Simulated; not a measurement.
# AlGa+ (doublet): SPW92, PBE, r2SCAN, B97M-V, PBE0, B3LYP, wB97M-V, B2PLYP over vertical spin and charge gaps, aug-cc-pVDZ

Aim: run AlGa+ (doublet) with these functionals over vertical spin and charge gaps, and hold them against the top wave-function level at the same points.

The runs use an electronic-structure code, Gaussian basis; aug-cc-pVDZ, all electrons in the functionals, frozen cores in the correlation of double hybrids and RPA.

To be run: SPW92, PBE, r2SCAN, B97M-V, PBE0, B3LYP, wB97M-V, B2PLYP, at charge 1, doublet; charge 0, singlet; charge 0, triplet; charge 1, quartet (not every functional at every point).

15 further runs of the same task are left out: 3 for a known fault of the program, 5 that didn't finish, 7 set aside as unsound or not needed.

### 1 What is computed

The geometry is a PBE0/def2-TZVP stationary point (not a proven minimum). No spin-orbit coupling is included. The filled d shell of Ga may be among the frozen orbitals whatever the setting's name suggests; the logs give the count.

2 atoms, charge 1, spin multiplicity 2.

Atoms are counted from 1 here; the program's logs count them from 0.

No contacts short enough for the rule that draws bonds.

No dispersion term is added; B97M-V, wB97M-V hold VV10 nonlocal correlation. B3LYP takes the VWN-RPA correlation.

The geometry shown and the zero of energy belong to the point charge 1, doublet. The yardstick, FCI, and other wave-function levels (R restricted, U unrestricted, valence and pair active spaces) come from earlier runs.

### 2 SPW92, charge 1, doublet

File in.yaml:

```yaml
crystal:
  periodic: [false, false, false]
  atoms:
    - {symbol: Al, position_ang: [0.000000, 0.000000, 0.000000]}
    - {symbol: Ga, position_ang: [0.000000, 0.000000, 3.240300]}
basis:
  gaussian: {orbitals: aug-cc-pVDZ}
total_charge: 1
magnetization: {spin_polarized: true, initial_magnetization: 1}
hamiltonian: {xc: {name: SPW92}}
```

On the command line:

```sh
$ dft run in.yaml --threads 1 --pin off --events-out ev --progress --plain --max-ram 2393MiB
```

Standard output (excerpt; [...] marks lines left out):

```text
Functional definition: SPW92
  name "SPW92"
  cite "Dirac, Proc. Camb. Phil. Soc. 26, 376 (1930) doi:10.1017/S0305004100016108"
  cite "Slater, Phys. Rev. 81, 385 (1951) doi:10.1103/PhysRev.81.385"
  cite "Perdew & Wang, Phys. Rev. B 45, 13244 (1992) doi:10.1103/PhysRevB.45.13244"
[...]
746 factors; their error is unknown
[...]
mean field -58854.97907280 eV, -2162.8805875878 hartree, gradient 8.0e-6 eV, S^2 0.751734; 4 other end points of the search recorded, 0 dependent functions left out
reference -58854.97910388 eV, -2162.8805887300 hartree; 22, 21 occupied and 41, 42 virtual orbitals, 746 factors
Total energy: -58854.97910388 eV, -2162.8805887300 hartree
```

Run time: 2.2 s. Hardware: 1 thread of Arm Neoverse V2, shared host.

From the report: ⟨S²⟩ of the determinant 0.752 (pure doublet: 0.75).

### 3 SPW92, charge 0, singlet

Edit in.yaml of step 2 so:

```diff
@@ -7,4 +7,3 @@
   gaussian: {orbitals: aug-cc-pVDZ}
-total_charge: 1
-magnetization: {spin_polarized: true, initial_magnetization: 1}
+magnetization: {spin_polarized: true, initial_magnetization: 0}
 hamiltonian: {xc: {name: SPW92}}
```

The command is unchanged.

Standard output (excerpt; [...] marks lines left out):

```text
Functional definition: SPW92
  name "SPW92"
  cite "Dirac, Proc. Camb. Phil. Soc. 26, 376 (1930) doi:10.1017/S0305004100016108"
  cite "Slater, Phys. Rev. 81, 385 (1951) doi:10.1103/PhysRev.81.385"
  cite "Perdew & Wang, Phys. Rev. B 45, 13244 (1992) doi:10.1103/PhysRevB.45.13244"
[...]
746 factors; their error is unknown
[...]
mean field -58860.73180099 eV, -2163.0919964496 hartree, gradient 9.7e-6 eV, S^2 0.832845; 21 other end points of the search recorded, 0 dependent functions left out
reference -58860.73186039 eV, -2163.0919986323 hartree; 22, 22 occupied and 41, 41 virtual orbitals, 746 factors
Total energy: -58860.73186039 eV, -2163.0919986323 hartree
```

It took 10 s on 1 thread of Arm Neoverse V2, shared host.

From the report: ⟨S²⟩ of the determinant 0.833 (pure singlet: 0.00). The determinant is far from a pure spin state, so its energy mixes those of several spin states (harmless only where they are near-degenerate, as at dissociation).

From charge 1, doublet: -5.753 eV.

### 4 PBE, charge 1, doublet

File in.yaml:

```yaml
crystal:
  periodic: [false, false, false]
  atoms:
    - {symbol: Al, position_ang: [0.000000, 0.000000, 0.000000]}
    - {symbol: Ga, position_ang: [0.000000, 0.000000, 3.240300]}
basis:
  gaussian: {orbitals: aug-cc-pVDZ}
total_charge: 1
magnetization: {spin_polarized: true, initial_magnetization: 1}
hamiltonian: {xc: {name: PBE}}
output: {orbitals: {seedname: orbitals}}
```

Launched as before.

Standard output (excerpt; [...] marks lines left out):

```text
Functional definition: PBE
  name "PBE"
  cite "Perdew, Burke & Ernzerhof, Phys. Rev. Lett. 77, 3865 (1996) doi:10.1103/PhysRevLett.77.3865"
  parent pbe
[...]
746 factors; their error is unknown
[...]
mean field -58954.72825411 eV, -2166.5463023886 hartree, gradient 2.1e-5 eV, S^2 0.755428; 4 other end points of the search recorded, 0 dependent functions left out
reference -58954.72829048 eV, -2166.5463037251 hartree; 22, 21 occupied and 41, 42 virtual orbitals, 746 factors
Total energy: -58954.72829048 eV, -2166.5463037251 hartree
```

It took 4.6 s on 1 thread of Arm Neoverse V2, shared host.

From the report: ⟨S²⟩ of the determinant 0.755 (pure doublet: 0.75).

### 5 PBE, charge 0, singlet

Edit in.yaml of step 4 so:

```diff
@@ -7,4 +7,3 @@
   gaussian: {orbitals: aug-cc-pVDZ}
-total_charge: 1
-magnetization: {spin_polarized: true, initial_magnetization: 1}
+magnetization: {spin_polarized: true, initial_magnetization: 0}
 hamiltonian: {xc: {name: PBE}}
```

The command is unchanged.

Standard output (excerpt; [...] marks lines left out):

```text
Functional definition: PBE
  name "PBE"
  cite "Perdew, Burke & Ernzerhof, Phys. Rev. Lett. 77, 3865 (1996) doi:10.1103/PhysRevLett.77.3865"
  parent pbe
[...]
746 factors; their error is unknown
[...]
mean field -58960.41071226 eV, -2166.7551288736 hartree, gradient 8.0e-6 eV, S^2 0.907466; 21 other end points of the search recorded, 0 dependent functions left out
reference -58960.41077927 eV, -2166.7551313365 hartree; 22, 22 occupied and 41, 41 virtual orbitals, 746 factors
Total energy: -58960.41077927 eV, -2166.7551313365 hartree
```

Run time: 23 s. Hardware: 1 thread of Arm Neoverse V2, shared host.

From the report: ⟨S²⟩ of the determinant 0.907 (pure singlet: 0.00). The determinant is far from a pure spin state, so its energy mixes those of several spin states (harmless only where they are near-degenerate, as at dissociation).

From charge 1, doublet: -5.682 eV.

### 6 PBE, charge 0, triplet

Edit in.yaml of step 5 so:

```diff
@@ -7,3 +7,3 @@
   gaussian: {orbitals: aug-cc-pVDZ}
-magnetization: {spin_polarized: true, initial_magnetization: 0}
+magnetization: {spin_polarized: true, initial_magnetization: 2}
 hamiltonian: {xc: {name: PBE}}
```

The command is unchanged.

Standard output (excerpt; [...] marks lines left out):

```text
Functional definition: PBE
  name "PBE"
  cite "Perdew, Burke & Ernzerhof, Phys. Rev. Lett. 77, 3865 (1996) doi:10.1103/PhysRevLett.77.3865"
  parent pbe
[...]
746 factors; their error is unknown
[...]
mean field -58960.49386114 eV, -2166.7581845387 hartree, gradient 9.4e-6 eV, S^2 2.003780; 7 other end points of the search recorded, 0 dependent functions left out
reference -58960.49393392 eV, -2166.7581872134 hartree; 23, 21 occupied and 40, 42 virtual orbitals, 746 factors
Total energy: -58960.49393392 eV, -2166.7581872134 hartree
```

Run time: 8.5 s. Hardware: 1 thread of Arm Neoverse V2, shared host.

From the report: ⟨S²⟩ of the determinant 2.004 (pure triplet: 2.00).

From charge 1, doublet: -5.766 eV.

### 7 PBE, charge 1, quartet

Edit in.yaml of step 6 so:

```diff
@@ -7,3 +7,4 @@
   gaussian: {orbitals: aug-cc-pVDZ}
-magnetization: {spin_polarized: true, initial_magnetization: 2}
+total_charge: 1
+magnetization: {spin_polarized: true, initial_magnetization: 3}
 hamiltonian: {xc: {name: PBE}}
```

Same command.

Standard output (excerpt; [...] marks lines left out):

```text
Functional definition: PBE
  name "PBE"
  cite "Perdew, Burke & Ernzerhof, Phys. Rev. Lett. 77, 3865 (1996) doi:10.1103/PhysRevLett.77.3865"
  parent pbe
[...]
746 factors; their error is unknown
[...]
mean field -58951.10666177 eV, -2166.4132113249 hartree, gradient 6.3e-6 eV, S^2 3.752278; 8 other end points of the search recorded, 0 dependent functions left out
reference -58951.10669987 eV, -2166.4132127251 hartree; 23, 20 occupied and 40, 43 virtual orbitals, 746 factors
Total energy: -58951.10669987 eV, -2166.4132127251 hartree
```

It took 9.5 s on 1 thread of Arm Neoverse V2, shared host.

From the report: ⟨S²⟩ of the determinant 3.752 (pure quartet: 3.75).

From charge 1, doublet: +3.622 eV.

### 8 r2SCAN, charge 1, doublet

File in.yaml:

```yaml
crystal:
  periodic: [false, false, false]
  atoms:
    - {symbol: Al, position_ang: [0.000000, 0.000000, 0.000000]}
    - {symbol: Ga, position_ang: [0.000000, 0.000000, 3.240300]}
basis:
  gaussian: {orbitals: aug-cc-pVDZ}
total_charge: 1
magnetization: {spin_polarized: true, initial_magnetization: 1}
hamiltonian: {xc: {name: r2SCAN}}
output: {forces: true}
```

Launched as before.

Standard output (excerpt; [...] marks lines left out):

```text
Functional definition: r2SCAN
  name "r2SCAN"
  cite "Furness, Kaplan, Ning, Perdew & Sun, J. Phys. Chem. Lett. 11, 8208 (2020) doi:10.1021/acs.jpclett.0c02405"
  cite "Furness, Kaplan, Ning, Perdew & Sun, J. Phys. Chem. Lett. 11, 9248 (2020) doi:10.1021/acs.jpclett.0c03077"
  parent r2scan
[...]
746 factors; their error is unknown
[...]
mean field -58964.84565592 eV, -2166.9181100472 hartree, gradient 2.5e-5 eV, S^2 0.768086; 4 other end points of the search recorded, 0 dependent functions left out
[...]
reference -58964.84567162 eV, -2166.9181106240 hartree; 22, 21 occupied and 41, 42 virtual orbitals, 746 factors
Total energy: -58964.84567162 eV, -2166.9181106240 hartree
Atom 0 at     0.000000     0.000000     0.000000 Å, force    -0.000000     0.000000    -0.022208 eV/Å
Atom 1 at     0.000000     0.000000     3.240300 Å, force     0.000000    -0.000000     0.022208 eV/Å
Dipole moment:    -0.000000     0.000000    -0.680759 e Å
```

It took 14 s on 1 thread of Arm Neoverse V2, shared host.

From the report: ⟨S²⟩ of the determinant 0.768 (pure doublet: 0.75).

### 9 r2SCAN, charge 0, singlet

File in.yaml:

```yaml
crystal:
  periodic: [false, false, false]
  atoms:
    - {symbol: Al, position_ang: [0.000000, 0.000000, 0.000000]}
    - {symbol: Ga, position_ang: [0.000000, 0.000000, 3.240300]}
basis:
  gaussian: {orbitals: aug-cc-pVDZ}
magnetization: {spin_polarized: true, initial_magnetization: 0}
hamiltonian: {xc: {name: r2SCAN}}
```

The command is unchanged.

Standard output (excerpt; [...] marks lines left out):

```text
Functional definition: r2SCAN
  name "r2SCAN"
  cite "Furness, Kaplan, Ning, Perdew & Sun, J. Phys. Chem. Lett. 11, 8208 (2020) doi:10.1021/acs.jpclett.0c02405"
  cite "Furness, Kaplan, Ning, Perdew & Sun, J. Phys. Chem. Lett. 11, 9248 (2020) doi:10.1021/acs.jpclett.0c03077"
  parent r2scan
[...]
746 factors; their error is unknown
[...]
mean field -58970.63726921 eV, -2167.1309479098 hartree, gradient 2.9e-6 eV, S^2 0.981417; 20 other end points of the search recorded, 0 dependent functions left out
reference -58970.63729376 eV, -2167.1309488122 hartree; 22, 22 occupied and 41, 41 virtual orbitals, 746 factors
Total energy: -58970.63729376 eV, -2167.1309488122 hartree
```

It took 69 s on 1 thread of Arm Neoverse V2, shared host.

From the report: ⟨S²⟩ of the determinant 0.981 (pure singlet: 0.00). The determinant is far from a pure spin state, so its energy mixes those of several spin states (harmless only where they are near-degenerate, as at dissociation).

From charge 1, doublet: -5.792 eV.

### 10 r2SCAN, charge 0, triplet

Edit in.yaml of step 9 so:

```diff
@@ -7,3 +7,3 @@
   gaussian: {orbitals: aug-cc-pVDZ}
-magnetization: {spin_polarized: true, initial_magnetization: 0}
+magnetization: {spin_polarized: true, initial_magnetization: 2}
 hamiltonian: {xc: {name: r2SCAN}}
```

Same command.

Standard output (excerpt; [...] marks lines left out):

```text
Functional definition: r2SCAN
  name "r2SCAN"
  cite "Furness, Kaplan, Ning, Perdew & Sun, J. Phys. Chem. Lett. 11, 8208 (2020) doi:10.1021/acs.jpclett.0c02405"
  cite "Furness, Kaplan, Ning, Perdew & Sun, J. Phys. Chem. Lett. 11, 9248 (2020) doi:10.1021/acs.jpclett.0c03077"
  parent r2scan
[...]
746 factors; their error is unknown
[...]
mean field -58970.69531262 eV, -2167.1330809658 hartree, gradient 4.7e-6 eV, S^2 2.012755; 6 other end points of the search recorded, 0 dependent functions left out
reference -58970.69534052 eV, -2167.1330819912 hartree; 23, 21 occupied and 40, 42 virtual orbitals, 746 factors
Total energy: -58970.69534052 eV, -2167.1330819912 hartree
```

Run time: 18 s. Hardware: 1 thread of Arm Neoverse V2, shared host.

From the report: ⟨S²⟩ of the determinant 2.013 (pure triplet: 2.00).

From charge 1, doublet: -5.850 eV.

### 11 r2SCAN, charge 1, quartet

Edit in.yaml of step 10 so:

```diff
@@ -7,3 +7,4 @@
   gaussian: {orbitals: aug-cc-pVDZ}
-magnetization: {spin_polarized: true, initial_magnetization: 2}
+total_charge: 1
+magnetization: {spin_polarized: true, initial_magnetization: 3}
 hamiltonian: {xc: {name: r2SCAN}}
```

The command is unchanged.

Standard output (excerpt; [...] marks lines left out):

```text
Functional definition: r2SCAN
  name "r2SCAN"
  cite "Furness, Kaplan, Ning, Perdew & Sun, J. Phys. Chem. Lett. 11, 8208 (2020) doi:10.1021/acs.jpclett.0c02405"
  cite "Furness, Kaplan, Ning, Perdew & Sun, J. Phys. Chem. Lett. 11, 9248 (2020) doi:10.1021/acs.jpclett.0c03077"
  parent r2scan
[...]
746 factors; their error is unknown
[...]
mean field -58961.60993641 eV, -2166.7991995483 hartree, gradient 1.7e-6 eV, S^2 3.759671; 8 other end points of the search recorded, 0 dependent functions left out
reference -58961.60995678 eV, -2166.7992002971 hartree; 23, 20 occupied and 40, 43 virtual orbitals, 746 factors
Total energy: -58961.60995678 eV, -2166.7992002971 hartree
```

Run time: 25 s. Hardware: 1 thread of Arm Neoverse V2, shared host.

From the report: ⟨S²⟩ of the determinant 3.760 (pure quartet: 3.75).

From charge 1, doublet: +3.236 eV.

### 12 B97M-V, charge 1, doublet

Edit in.yaml of step 11 so:

```diff
@@ -8,3 +8,3 @@
 total_charge: 1
-magnetization: {spin_polarized: true, initial_magnetization: 3}
-hamiltonian: {xc: {name: r2SCAN}}
+magnetization: {spin_polarized: true, initial_magnetization: 1}
+hamiltonian: {xc: {name: B97M-V}}
```

Launched as before.

Standard output (excerpt; [...] marks lines left out):

```text
Functional definition: B97M-V
  name "B97M-V"
  cite "Mardirossian & Head-Gordon, J. Chem. Phys. 142, 074111 (2015) doi:10.1063/1.4907719"
  cite "Becke, J. Chem. Phys. 107, 8554 (1997) doi:10.1063/1.475007"
  cite "Vydrov & Van Voorhis, J. Chem. Phys. 133, 244103 (2010) doi:10.1063/1.3521275"
  # Of w^i u^j: cxij and so on, Table III.
[...]
  gx(w, u) = cx00 + cx01*u + cx02*u^2 + (cx10 + cx11*u)*w
[...]
  gos(w, u) = cos00 + cos01*u + cos03*u^3 + cos10*w + cos32*w^3*u^2
[...]
      + integral(e_c_pw_mod_opposite_spin*gos(b97_w_opposite, b97_u_opposite)) + vv10(b, c)
746 factors; their error is unknown
[...]
mean field -58954.49744397 eV, -2166.5378202723 hartree, gradient 2.2e-5 eV, S^2 0.756134; 4 other end points of the search recorded, 0 dependent functions left out
reference -58954.49749576 eV, -2166.5378221756 hartree; 22, 21 occupied and 41, 42 virtual orbitals, 746 factors
Total energy: -58954.49749576 eV, -2166.5378221756 hartree
```

Run time: 24 s. Hardware: 1 thread of Arm Neoverse V2, shared host.

From the report: ⟨S²⟩ of the determinant 0.756 (pure doublet: 0.75).

### 13 B97M-V, charge 1, quartet

Edit in.yaml of step 12 so:

```diff
@@ -8,3 +8,3 @@
 total_charge: 1
-magnetization: {spin_polarized: true, initial_magnetization: 1}
+magnetization: {spin_polarized: true, initial_magnetization: 3}
 hamiltonian: {xc: {name: B97M-V}}
```

The command is unchanged.

Standard output (excerpt; [...] marks lines left out):

```text
Functional definition: B97M-V
  name "B97M-V"
  cite "Mardirossian & Head-Gordon, J. Chem. Phys. 142, 074111 (2015) doi:10.1063/1.4907719"
  cite "Becke, J. Chem. Phys. 107, 8554 (1997) doi:10.1063/1.475007"
  cite "Vydrov & Van Voorhis, J. Chem. Phys. 133, 244103 (2010) doi:10.1063/1.3521275"
  # Of w^i u^j: cxij and so on, Table III.
[...]
  gx(w, u) = cx00 + cx01*u + cx02*u^2 + (cx10 + cx11*u)*w
[...]
  gos(w, u) = cos00 + cos01*u + cos03*u^3 + cos10*w + cos32*w^3*u^2
[...]
      + integral(e_c_pw_mod_opposite_spin*gos(b97_w_opposite, b97_u_opposite)) + vv10(b, c)
746 factors; their error is unknown
[...]
mean field -58950.81439229 eV, -2166.4024706194 hartree, gradient 9.9e-6 eV, S^2 3.752396; 8 other end points of the search recorded, 0 dependent functions left out
reference -58950.81444214 eV, -2166.4024724516 hartree; 23, 20 occupied and 40, 43 virtual orbitals, 746 factors
Total energy: -58950.81444214 eV, -2166.4024724516 hartree
```

Run time: 45 s. Hardware: 1 thread of Arm Neoverse V2, shared host; peak memory 0.25 GiB.

From the report: ⟨S²⟩ of the determinant 3.752 (pure quartet: 3.75).

From charge 1, doublet: +3.683 eV.

(Part 1 of 3 ends here.)
